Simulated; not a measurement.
# Ba2Bi: one candidate structure

Aim: relax Ba2Bi from this start, structure listed in a database for this formula (I4/mmm, No. 139), and see where it ends.

Program: an electronic-structure code. Level of theory: DFT PBE, scalar-relativistic, plane waves, PAW. These are calculated values, not measurements.

**1. The structure to begin with**

It takes space group I4/mmm (No. 139, tetragonal). Conventional cell: a = 5.354 Å, b = 5.354 Å, c = 19.329 Å, α = 90.00°, β = 90.00°, γ = 90.00°. Around Ba (site symmetry mmm) lie 4 Bi at 3.73 Å and 4 Ba at 3.79 Å. Around Ba (site symmetry 4mm) lie 5 Bi at 3.59 to 3.89 Å. Around Bi (site symmetry 4mm) lie 9 Ba at 3.59 to 3.89 Å.

Structure file:

```
CELL_PARAMETERS angstrom
-2.67709 2.67709 9.66457
2.67709 -2.67709 9.66457
2.67709 2.67709 -9.66457
ATOMIC_POSITIONS crystal
Ba 0.00000 0.50000 0.50000
Ba 0.67998 0.67998 0.00000
Ba 0.32002 0.32002 0.00000
Ba 0.50000 0.00000 0.50000
Bi 0.86589 0.86589 0.00000
Bi 0.13411 0.13411 0.00000
```

**2. A first look at the start**

Input file input.yaml:

```yaml
crystal:
  lattice:
    - [-2.6770857017, 2.6770857017, 9.664574055]
    - [2.6770857017, -2.6770857017, 9.664574055]
    - [2.6770857017, 2.6770857017, -9.664574055]
  atoms:
    - { symbol: Ba, position: [0.0, 0.5, 0.5] }
    - { symbol: Ba, position: [0.67997654, 0.67997654, 0.0] }
    - { symbol: Ba, position: [0.32002346, 0.32002346, 0.0] }
    - { symbol: Ba, position: [0.5, 0.0, 0.5] }
    - { symbol: Bi, position: [0.86589182, 0.86589182, 0.0] }
    - { symbol: Bi, position: [0.13410818, 0.13410818, 0.0] }
basis:
  ecutwfc: 420
kpoints:
  mp_grid: { grid: [6, 6, 6] }
hamiltonian:
  xc: pbe
scf:
  occupations: { method: gaussian, width: 0.1 }
  lower_state_search: "off"
output:
  forces: true
  stress: true
  eigenvalues: true
```

Launch:

```console
> dft run input.yaml --threads 1 --pin off --max-ram 2560MiB --backend cpu --events-out ev --progress --plain --runs-dir out
```

Standard output, shortened:

```text
[...]
SCF converged after 8 iterations
Free energy (F): -48596.082951 eV
[...]
E sigma→0 (E₀):  -48596.074754 eV
Entropy (-TS):   -0.016394 eV (-2.732 meV/atom)
Fermi energy:    8.192218 eV
[...]
--- Forces (eV/Å), atoms counted from 1 ---
  atom   1  Ba     0.00000000     0.00000000     0.00000000
  atom   2  Ba     0.00000000    -0.00000000    -0.01438148
  atom   3  Ba     0.00000000    -0.00000000     0.01438148
  atom   4  Ba    -0.00000000     0.00000000     0.00000000
  atom   5  Bi    -0.00000000    -0.00000000     0.02416781
  atom   6  Bi     0.00000000     0.00000000    -0.02416781
[...]
--- Stress (GPa, compression-positive) ---
       -0.155205       0.000000      -0.000000
        0.000000      -0.155205       0.000000
       -0.000000       0.000000      -0.217795
  P = ⅓ Tr σ = -0.1761 GPa (-1.761 kbar)
--- Band table (eV; the first three rows and the last of 30) ---
[...]
```

Run time: 21 s. Hardware: 1 thread of Arm Neoverse V2, shared host; peak memory 0.59 GiB.

The probe gives pressure -0.2 GPa, largest force 0.02 eV/Å, gap on this mesh none (metal). By this gap the next run takes a mesh of 10×10×10.

**3. Full relaxation**

input.yaml: that of step 2 with these lines changed.

```diff
@@ -15,3 +15,3 @@
 kpoints:
-  mp_grid: { grid: [6, 6, 6] }
+  mp_grid: { grid: [10, 10, 10] }
 hamiltonian:
@@ -20,3 +20,2 @@
   occupations: { method: gaussian, width: 0.1 }
-  lower_state_search: "off"
 output:
@@ -25 +24,6 @@
   eigenvalues: true
+relax:
+  adjacent_minimum: "off"
+  f_tol: 0.01
+  max_steps: 80
+  cell: { stress_tol: 0.05 }
```

Launch:

```console
> dft run input.yaml --threads 1 --pin off --max-ram 2560MiB --backend cpu --events-out ev --progress --plain --runs-dir out
```

Standard output:

```text
Warning: RAYON_NUM_THREADS=1 ignored (pool sized by the plan → 1); use --threads N
basis.fft_grid_basis auto: the FFT boxes are laid along the combinations [[1, 0, 1], [0, 1, 1], [0, 0, 1]] of the cell's own vectors, 5.354, 5.354 and 10.380 Å long. The dense box has 36×36×72 points. Along the cell's own vectors, as sized, it would have 72×72×72, 4.00 times as many. Of the 16 symmetry operations that the crystal satisfies within crystal.symmetry.tolerance (time reversal apart; of a slab, those that keep its plane) the dense box along the cell's own vectors carries 16, and the one as laid loses 12 of those. basis.fft_grid_basis: typed keeps the cell's own vectors: state it where this run's energies or levels are differenced outside the engine with another run's, or held beside a run that keeps those vectors.
Engine: dft, aarch64-unknown-linux-gnu
Pseudopotentials: kind: paw
Pseudopotential: Ba, paw, valence charge 10, recommended cutoff 420 eV (normal), Ba.paw
Pseudopotential: Bi, paw, valence charge 15, recommended cutoff 420 eV (normal), Bi.paw
Functional definition: PBE
  parameter kappa = 0.804
  parameter beta = 0.06672455060314922
  exchange = pbe_x(kappa = kappa, mu = beta*pi^2/3)
  correlation = pbe_c(beta = beta)
Crystal: 6 atoms, lattice volume = 277.056 Å³
Basis set: ecut = 420 eV, 5385 PW (Γ), FFT grids on a1+a3, a2+a3, a3, exchange–correlation on 72×72×144 points (8 copies of the dense FFT grid, shifted against one another)
Bands: 42, of which v1, the nominal top of the filled ones, is band 35 counted from 1 (34 counted from 0)
Symmetry: 16 space group operations
Space group: I4/mmm (ITA 139), of the structure as read, at distance tolerance 6.5e-5 Å
k-points: 102 of 1000
Non-local potential: Ba, projectors of the file, l = 0: 3, l = 1: 2, l = 2: 2, l = 3: 2
Non-local potential: Bi, projectors of the file, l = 0: 2, l = 1: 2, l = 2: 2, l = 3: 2
PAW form: soft (Blöchl's): semilocal exchange-correlation on the pseudo side does not see the compensation charge
PAW one-centre angular grid: Ba, 194 points (default); XC on 64 Gauss nodes
PAW one-centre angular grid: Bi, 590 points (default); XC on 64 Gauss nodes
Initial density: superposition of atomic densities (neutral atoms: chi_scale 0, normalization atom), corrected by the library's trained network
Initial wavefunctions: pseudopotential atomic-orbital guess
Functional: x = pbe(κ = 0.804, μ = 0.2195149727645171), c = pbe(β = 0.06672455060314922)
SCF iter   1: F=—  HF=-48596.088360 eV  |F-HF|=—  |Δ(HF+E_count)|=         —  Δρ=1.80e-3  dr2=9.75e-2  ethr=1.77e-3  ⟨swp⟩=13.4  Hψ=23524  notcnv=0
preconditioner: auto → Kerker (q_TF=auto, 2.169 Å⁻¹)  [metal: Δε(μ)=0.015 eV  Ē_g=2.723 eV  σ=0.100 eV  W_gap=0.09  n_scr=50 (ndim 8)  ℏωp=8.3 eV  f_vac=0.000  D(μ)=3.96/eV (n_scr^D=20)]
SCF iter   2: F=—  HF=-48596.083512 eV  |F-HF|=—  |Δ(HF+E_count)|=   4.85e-3  Δρ=1.22e-3  dr2=4.32e-2  ethr=1.39e-4  ⟨swp⟩=1.4  Hψ=5203  notcnv=0  defer=3
SCF iter   3: F=—  HF=-48596.078626 eV  |F-HF|=—  |Δ(HF+E_count)|=   4.89e-3  Δρ=2.74e-4  dr2=5.50e-4  ethr=6.18e-5  ⟨swp⟩=2.0  Hψ=4882  notcnv=0  defer=4
SCF iter   4: F=—  HF=-48596.078654 eV  |F-HF|=—  |Δ(HF+E_count)|=   2.77e-5  Δρ=1.09e-4  dr2=8.49e-5  ethr=7.85e-7  ⟨swp⟩=3.0  Hψ=7774  notcnv=0  defer=4
SCF iter   5: F=—  HF=-48596.078738 eV  |F-HF|=—  |Δ(HF+E_count)|=   8.39e-5  Δρ=3.55e-5  dr2=1.43e-5  ethr=1.21e-7  ⟨swp⟩=2.0  Hψ=7144  notcnv=0  defer=14
SCF iter   6: F=—  HF=-48596.078737 eV  |F-HF|=—  |Δ(HF+E_count)|=   1.17e-6  Δρ=1.06e-5  dr2=9.25e-7  ethr=2.04e-8  ⟨swp⟩=2.0  Hψ=5177  notcnv=0  defer=13
SCF iter   7: F=—  HF=-48596.078737 eV  |F-HF|=—  |Δ(HF+E_count)|=   2.08e-8  Δρ=3.75e-6  dr2=1.17e-7  ethr=1.43e-10  ⟨swp⟩=13.2  Hψ=25155  notcnv=0
SCF iter   8: F=-48596.078737 eV  HF=-48596.078737 eV  |F-HF|=5.97e-10  |Δ(HF+E_count)|=   1.78e-8  Δρ=9.63e-7  dr2=8.31e-9  ethr=1.43e-10  ⟨swp⟩=4.6  Hψ=13731  notcnv=0
SCF 1 converged in 8 iterations: F = -48596.078737 eV  dr2 = 8.31e-9
relax step   1: F+E_penalty+E_count = -48596.07873657 eV  Δ(F+E_penalty+E_count) = +0.000e0 eV  max|allowed force component| = 2.325e-2 eV/Å  Δτ_max = 0.0000 Å  P = -0.145 GPa  Ω = 277.056 Å³  (8 SCF iters, dr2 threshold 1.00e-7 eV, accepted)
Crystal: 6 atoms, lattice volume = 275.898 Å³
Basis set: ecut = 420 eV, 5377 PW (Γ), FFT grids on a1+a3, a2+a3, a3, exchange–correlation on 72×72×144 points (8 copies of the dense FFT grid, shifted against one another)
Initial density: handed on by an earlier stage of this run
Initial wavefunctions: those handed on with the density
iter 1 solved again at ethr=1.92e-6 eV; its pass at ethr=3.10e-3 eV (dr2=1.34e-3 eV) is discarded
SCF iter   1: F=—  HF=-48596.079923 eV  |F-HF|=—  |Δ(HF+E_count)|=         —  Δρ=2.55e-4  dr2=1.57e-3  ethr=1.92e-6  ⟨swp⟩=2.9  Hψ=22443  notcnv=0
preconditioner: auto → Kerker (q_TF=auto, 2.171 Å⁻¹)  [metal: Δε(μ)=0.044 eV  Ē_g=2.721 eV  σ=0.100 eV  W_gap=0.24  n_scr=50 (ndim 8)  ℏωp=8.4 eV  f_vac=0.000  D(μ)=3.23/eV (n_scr^D=12)]
SCF iter   2: F=—  HF=-48596.079800 eV  |F-HF|=—  |Δ(HF+E_count)|=   1.23e-4  Δρ=1.54e-4  dr2=7.45e-4  ethr=1.92e-6  ⟨swp⟩=1.0  Hψ=4284  notcnv=0
SCF iter   3: F=—  HF=-48596.079702 eV  |F-HF|=—  |Δ(HF+E_count)|=   9.71e-5  Δρ=3.27e-5  dr2=1.55e-5  ethr=1.06e-6  ⟨swp⟩=2.0  Hψ=4961  notcnv=0
SCF iter   4: F=—  HF=-48596.079783 eV  |F-HF|=—  |Δ(HF+E_count)|=   8.04e-5  Δρ=1.64e-5  dr2=2.22e-6  ethr=2.21e-8  ⟨swp⟩=2.1  Hψ=5123  notcnv=0
SCF iter   5: F=-48596.079783 eV  HF=-48596.079783 eV  |F-HF|=4.68e-8  |Δ(HF+E_count)|=   2.96e-8  Δρ=4.22e-6  dr2=9.33e-8  ethr=1.59e-10  ⟨swp⟩=6.8  Hψ=25747  notcnv=0
SCF 2 converged in 5 iterations: F = -48596.079783 eV  dr2 = 9.33e-8
relax step   2: F+E_penalty+E_count = -48596.07978294 eV  Δ(F+E_penalty+E_count) = -1.046e-3 eV  max|allowed force component| = 3.367e-3 eV/Å  Δτ_max = 0.0061 Å  P = -0.041 GPa  Ω = 275.898 Å³  energy of the carried Pulay correction = +5.462e-5 eV  (5 SCF iters, dr2 threshold 1.11e-7 eV, accepted)
Initial wavefunctions: pseudopotential atomic-orbital guess (no wavefunctions were taken with the density)
iter 1 solved again at ethr=8.24e-7 eV; its pass at ethr=3.10e-3 eV (dr2=5.77e-4 eV) is discarded
SCF iter   1: F=—  HF=-48596.079631 eV  |F-HF|=—  |Δ(HF+E_count)|=         —  Δρ=4.72e-6  dr2=9.88e-8  ethr=8.24e-7  ⟨swp⟩=3.5  Hψ=34678  notcnv=0
eigensolver tolerance schedule: the retry pair's looser diagonalisation over-reported the residual by 5837.09 of it (diagonalisation noise at an unbounded share of the residual, at the tolerance the schedule requests for it); recorded, not acted on — ethr = c·dr2/N_el stays at c = 1.0e-1
preconditioner: auto → Kerker (q_TF=auto, 2.171 Å⁻¹)  [metal: Δε(μ)=0.050 eV  Ē_g=2.724 eV  σ=0.100 eV  W_gap=0.28  n_scr=50 (ndim 8)  ℏωp=8.4 eV  f_vac=0.000  D(μ)=3.33/eV (n_scr^D=12)]
SCF iter   2: F=—  HF=-48596.079728 eV  |F-HF|=—  |Δ(HF+E_count)|=   9.64e-5  Δρ=3.37e-6  dr2=6.63e-8  ethr=1.41e-10  ⟨swp⟩=3.8  Hψ=12542  notcnv=0
SCF iter   3: F=—  HF=-48596.079728 eV  |F-HF|=—  |Δ(HF+E_count)|=   2.92e-8  Δρ=1.71e-6  dr2=3.16e-8  ethr=9.47e-11  ⟨swp⟩=2.2  Hψ=5418  notcnv=0
SCF iter   4: F=—  HF=-48596.079728 eV  |F-HF|=—  |Δ(HF+E_count)|=   9.40e-9  Δρ=6.25e-7  dr2=8.27e-9  ethr=4.51e-11  ⟨swp⟩=2.0  Hψ=4953  notcnv=0
SCF iter   5: F=—  HF=-48596.079728 eV  |F-HF|=—  |Δ(HF+E_count)|=  3.42e-10  Δρ=2.88e-7  dr2=4.28e-10  ethr=1.18e-11  ⟨swp⟩=2.0  Hψ=5692  notcnv=0
SCF iter   6: F=—  HF=-48596.079728 eV  |F-HF|=—  |Δ(HF+E_count)|=  1.46e-11  Δρ=1.63e-7  dr2=6.49e-11  ethr=1.00e-12  ⟨swp⟩=1.5  Hψ=4780  notcnv=0
SCF iter   7: F=-48596.079728 eV  HF=-48596.079728 eV  |F-HF|=1.46e-11  |Δ(HF+E_count)|=  7.28e-12  Δρ=3.77e-8  dr2=3.75e-12  ethr=1.00e-12  ⟨swp⟩=6.7  Hψ=17660  notcnv=0
SCF 3 converged in 7 iterations: F = -48596.079728 eV  dr2 = 3.75e-12
relax step   3: F+E_penalty+E_count = -48596.07972775 eV  Δ(F+E_penalty+E_count) = +5.519e-5 eV  max|allowed force component| = 3.275e-3 eV/Å  Δτ_max = 0.0000 Å  P = -0.041 GPa  Ω = 275.898 Å³  stress off target by 4.22e-2 GPa  SCF on the basis re-selected at this cell (its energy is not comparable with the rows above)  (7 SCF iters)
basis re-selected at this cell: Δ(F+E_penalty+E_count) = +5.519e-5 eV, ΔP = +0.000 GPa vs the last step (what re-selecting the basis moved, of the pressure what is left beyond the Pulay correction that the steps carried, after the strain that the cell walked since its last selection, with what the two solves' SCF thresholds leave and, on support functions, any second-order correction that the steps lacked; it is no measure of the basis error at this ecutwfc). This SCF's stress stands 4.22e-2 GPa from its target on what of the cell is left free (relax.cell.stress_tol is 5.00e-2 GPa) and its largest allowed force component is 3.28e-3 eV/Å (relax.f_tol is 1.00e-2 eV/Å): within both
SCF converged after 7 iterations
Free energy (F): -48596.079728 eV
Harris-Foulkes:  -48596.079728 eV  (|F-HF|=1.46e-11)
Internal energy: -48596.063067 eV  (E = F + TS)
E sigma→0 (E₀):  -48596.071397 eV
Entropy (-TS):   -0.016661 eV (-2.777 meV/atom)
Fermi energy:    8.246206 eV
--- Per-component energies (eV) ---
  E_band       = -496.147267
  E_kinetic    = 1279.146677
  E_local      = -4931.490049  (includes V_loc(G=0)·N_el)
  E_nonlocal   = 1343.353003
  E_hartree    = 1679.257564
  E_xc         = -972.435161
  E_vxc        = -828.489114  (∫ρ·V_xc dr)
  E_paw        = -42231.547444  (= ΣΔE_a)
  E_vpaw       = -717.182002  (= ΣTr[D̂ρ^β])
  E_aug_tail   = -0.000884  (compensation charges beyond the density's cutoff)
  E_ewald      = -4762.346773
  E_smearing   = -0.016661  (= −TS)
  E_closure    = 0.000000  (closes the sum)
  Σ components = -48596.079728   (vs F -48596.079728, Δ=0.00e0)
--- Forces (eV/Å), atoms counted from 1 ---
  atom   1  Ba     0.00000000     0.00000000    -0.00000000
  atom   2  Ba     0.00000000    -0.00000000    -0.00327508
  atom   3  Ba    -0.00000000     0.00000000     0.00327508
  atom   4  Ba     0.00000000     0.00000000    -0.00000000
  atom   5  Bi     0.00000000     0.00000000    -0.00240979
  atom   6  Bi     0.00000000     0.00000000     0.00240979
  max |Σ_I F_I| component: 1.08e-18 eV/Å
--- Stress (GPa, compression-positive) ---
       -0.042199       0.000000       0.000000
        0.000000      -0.042199       0.000000
       -0.000000      -0.000000      -0.038842
  P = ⅓ Tr σ = -0.0411 GPa (-0.411 kbar)
--- Band table (eV; the first three rows and the last of 102) ---
  k-point 0: bands = ["-20.7284", "-20.7111", "-20.5087", "-20.3165", "-13.8385", "-13.8364", "-13.8364", "-13.8360", "-13.8358", "-13.8358", "-13.8357", "-13.8357", "-13.8326", "-13.8315", "-6.1325", "-6.1325", "-6.0798", "-5.9708", "-5.9359", "-5.9359", "-5.8347", "-5.8347", "-5.6472", "-5.4761", "-5.2542", "-5.2542", "-2.0724", "-1.7519", "5.3353", "6.6655", "6.7289", "6.7289", "6.8603", "7.2856", "7.2856", "8.3285", "8.3742", "8.4521", "8.9028", "9.0497", "9.1717", "9.1717"]
  k-point 1: bands = ["-20.7272", "-20.7116", "-20.4997", "-20.3257", "-13.8385", "-13.8362", "-13.8362", "-13.8361", "-13.8361", "-13.8358", "-13.8358", "-13.8357", "-13.8324", "-13.8314", "-6.1600", "-6.0848", "-6.0532", "-5.9657", "-5.9443", "-5.9107", "-5.8469", "-5.8326", "-5.6468", "-5.4865", "-5.3670", "-5.2447", "-2.0212", "-1.7515", "5.4552", "6.4928", "6.5690", "6.7113", "6.8930", "7.0440", "7.1169", "8.3907", "8.5374", "8.7822", "8.9277", "9.2243", "9.2771", "9.3571"]
  k-point 2: bands = ["-20.7242", "-20.7130", "-20.4758", "-20.3498", "-13.8384", "-13.8365", "-13.8364", "-13.8361", "-13.8359", "-13.8358", "-13.8358", "-13.8357", "-13.8317", "-13.8310", "-6.2212", "-6.0785", "-5.9704", "-5.9667", "-5.8906", "-5.8749", "-5.8672", "-5.7751", "-5.6396", "-5.6368", "-5.5130", "-5.2194", "-1.9090", "-1.7668", "5.7646", "6.1524", "6.2473", "6.6329", "6.6798", "6.7154", "7.4660", "8.5598", "8.6353", "8.8842", "8.9761", "9.6787", "9.8154", "9.9943"]
  k-point 101: bands = ["-20.7270", "-20.7126", "-20.5087", "-20.3165", "-13.8374", "-13.8369", "-13.8368", "-13.8368", "-13.8359", "-13.8359", "-13.8353", "-13.8353", "-13.8325", "-13.8315", "-6.1390", "-6.1390", "-6.0728", "-5.9155", "-5.9155", "-5.9120", "-5.8480", "-5.8480", "-5.7263", "-5.4761", "-5.2546", "-5.2546", "-1.9716", "-1.8312", "5.4108", "6.3573", "6.5970", "6.5970", "6.8020", "7.4384", "7.4384", "8.0690", "8.3859", "8.7607", "9.3718", "9.5512", "9.6702", "9.6702"]
--- Relaxed structure (2 steps of the walk, 2 accepted, 1 SCFs on fresh bases) ---
  F+E_penalty+E_count = -48596.07972775 eV   max|allowed force component| = 3.275e-3 eV/Å   (the final SCF, on the basis selected at the relaxed cell)
  cell:  # Å, volume = 275.8984 Å³
    - [-2.6750976674541707, 2.6750976674541707, 9.638510195377973]
    - [2.6750976674541707, -2.6750976674541707, 9.638510195377973]
    - [2.6750976674541707, 2.6750976674541707, -9.638510195377973]
  atoms:
    - { symbol: Ba, position: [-1.1218313050481387e-20, 0.49999999999999994, 0.49999999999999994] }
    - { symbol: Ba, position: [0.6796624704652241, 0.6796624704652241, 1.0116743676060515e-35] }
    - { symbol: Ba, position: [0.32033752953477573, 0.32033752953477573, 6.744495784040344e-36] }
    - { symbol: Ba, position: [0.49999999999999994, -1.1218313050481392e-20, 0.49999999999999994] }
    - { symbol: Bi, position: [0.8660658938340161, 0.8660658938340161, -1.9109404721447638e-35] }
    - { symbol: Bi, position: [0.13393410616598378, 0.13393410616598378, 3.3409558876152446e-52] }
```

Run time: 3.5 min. Hardware: 1 thread of Arm Neoverse V2, shared host; peak memory 1 GiB.

The steps of the relaxation:

| step | energy from step 1 (eV/cell) | largest force component (eV/Å) | pressure (GPa) | volume (Å³) |
| --- | --- | --- | --- | --- |
| 1 | 0.0000 | 0.0232 | -0.14 | 277.06 |
| 2 | -0.0010 | 0.0034 | -0.04 | 275.90 |
| 3 | -0.0010 | 0.0033 | -0.04 | 275.90 |

Step 1 is the start. Step 3 repeats the geometry before it on a plane-wave basis chosen anew for that cell, so its energy need not be comparable with the rows above.

Lengths and angles in the start's conventional setting:

|  | before | after | change |
| --- | --- | --- | --- |
| a (Å) | 5.354 | 5.350 | -0.1 % |
| b (Å) | 5.354 | 5.350 | -0.1 % |
| c (Å) | 19.329 | 19.277 | -0.3 % |
| volume (Å³/atom) | 46.18 | 45.98 | -0.4 % |
| shortest distance (Å) | 3.594 | 3.593 | 0.0 % |
| space group (0.01 Å) | I4/mmm | I4/mmm | same |

The run keeps the 16 symmetry operations of the start, so it could not have lowered the symmetry.

**4. Changed: ecutrho_ratio 8**

Input file input.yaml:

```yaml
crystal:
  lattice:
    - [-2.6750976675, 2.6750976675, 9.6385101954]
    - [2.6750976675, -2.6750976675, 9.6385101954]
    - [2.6750976675, 2.6750976675, -9.6385101954]
  atoms:
    - { symbol: Ba, position: [0.0, 0.5, 0.5] }
    - { symbol: Ba, position: [0.6796624705, 0.6796624705, 0.0] }
    - { symbol: Ba, position: [0.3203375295, 0.3203375295, 0.0] }
    - { symbol: Ba, position: [0.5, 0.0, 0.5] }
    - { symbol: Bi, position: [0.8660658938, 0.8660658938, 0.0] }
    - { symbol: Bi, position: [0.1339341062, 0.1339341062, 0.0] }
basis:
  ecutwfc: 420
  ecutrho_ratio: 8
kpoints:
  mp_grid: { grid: [10, 10, 10] }
hamiltonian:
  xc: pbe
scf:
  occupations: { method: gaussian, width: 0.1 }
output:
  forces: true
  eigenvalues: true
  stress: true
```

Launch:

```console
> dft run input.yaml --threads 1 --pin off --max-ram 2560MiB --backend cpu --events-out ev --progress --plain --runs-dir out
```

Standard output, shortened:

```text
Warning: RAYON_NUM_THREADS=1 ignored (pool sized by the plan → 1); use --threads N
[...]
Pseudopotentials: kind: paw
Pseudopotential: Ba, paw, valence charge 10, recommended cutoff 420 eV (normal), Ba.paw
Pseudopotential: Bi, paw, valence charge 15, recommended cutoff 420 eV (normal), Bi.paw
Functional definition: PBE
[...]
Crystal: 6 atoms, lattice volume = 275.898 Å³
Basis set: ecut = 420 eV, 5377 PW (Γ), FFT grids on a1+a3, a2+a3, a3, exchange–correlation on 108×108×200 points (8 copies of the dense FFT grid, shifted against one another)
Bands: 42, of which v1, the nominal top of the filled ones, is band 35 counted from 1 (34 counted from 0)
Symmetry: 16 space group operations
Space group: I4/mmm (ITA 139), of the structure as read, at distance tolerance 6.5e-5 Å
k-points: 102 of 1000
[...]
SCF iter   1: F=—  HF=-48596.089023 eV  |F-HF|=—  |Δ(HF+E_count)|=         —  Δρ=1.79e-3  dr2=9.39e-2  ethr=1.77e-3  ⟨swp⟩=13.3  Hψ=23489  notcnv=0
[...]
SCF iter   8: F=-48596.079696 eV  HF=-48596.079696 eV  |F-HF|=5.60e-10  |Δ(HF+E_count)|=   1.75e-8  Δρ=9.27e-7  dr2=7.73e-9  ethr=1.43e-10  ⟨swp⟩=4.4  Hψ=13425  notcnv=0
[...]
SCF converged after 8 iterations
Free energy (F): -48596.079696 eV
[...]
E sigma→0 (E₀):  -48596.071366 eV
Entropy (-TS):   -0.016661 eV (-2.777 meV/atom)
Fermi energy:    8.246197 eV
[...]
--- Forces (eV/Å), atoms counted from 1 ---
  atom   1  Ba     0.00000000     0.00000000     0.00000000
  atom   2  Ba    -0.00000000     0.00000000    -0.00332239
  atom   3  Ba     0.00000000     0.00000000     0.00332239
  atom   4  Ba     0.00000000     0.00000000    -0.00000000
  atom   5  Bi     0.00000000     0.00000000    -0.00241232
  atom   6  Bi     0.00000000    -0.00000000     0.00241232
[...]
--- Stress (GPa, compression-positive) ---
       -0.042179       0.000000      -0.000000
        0.000000      -0.042179       0.000000
       -0.000000       0.000000      -0.038830
  P = ⅓ Tr σ = -0.0411 GPa (-0.411 kbar)
--- Band table (eV; the first three rows and the last of 102) ---
[...]
```

Wall time 67 s (1 thread of Arm Neoverse V2, shared host); peak memory 1.2 GiB.

| run | ending | energy change | pressure (GPa) | gap (eV) | force (eV/Å) | cycles | time |
| --- | --- | --- | --- | --- | --- | --- | --- |
| step 3 | converged | 0 | 0.0 | 0.00 | 0.00 | - | 3.5 min |
| variant | converged | 0.0 meV/atom | 0.0 | 0.00 | 0.00 | 8 | 67 s |

Changing the numerical grids leaves the energy as it was (0.0 meV/atom).

**5. Results**

Formation energies count from the elements, computed with the same settings in runs not shown here.

| quantity | value |
| --- | --- |
| cell (conventional) | a = 5.350 Å, b = 5.350 Å, c = 19.277 Å, α = 90.00°, β = 90.00°, γ = 90.00° |
| space group | I4/mmm (No. 139) |
| volume | 45.98 Å³/atom |
| gap on the mesh | none (metal) |
| formation energy from the elements | -0.803 eV/atom |

What this shows: The space group stayed I4/mmm, and from the first guess the volume went from 46.18 to 45.98 Å³/atom. With -0.80 eV/atom it lies under the elements, which doesn't yet make it stable against other compounds of them. Spin-orbit coupling is left out for Bi.
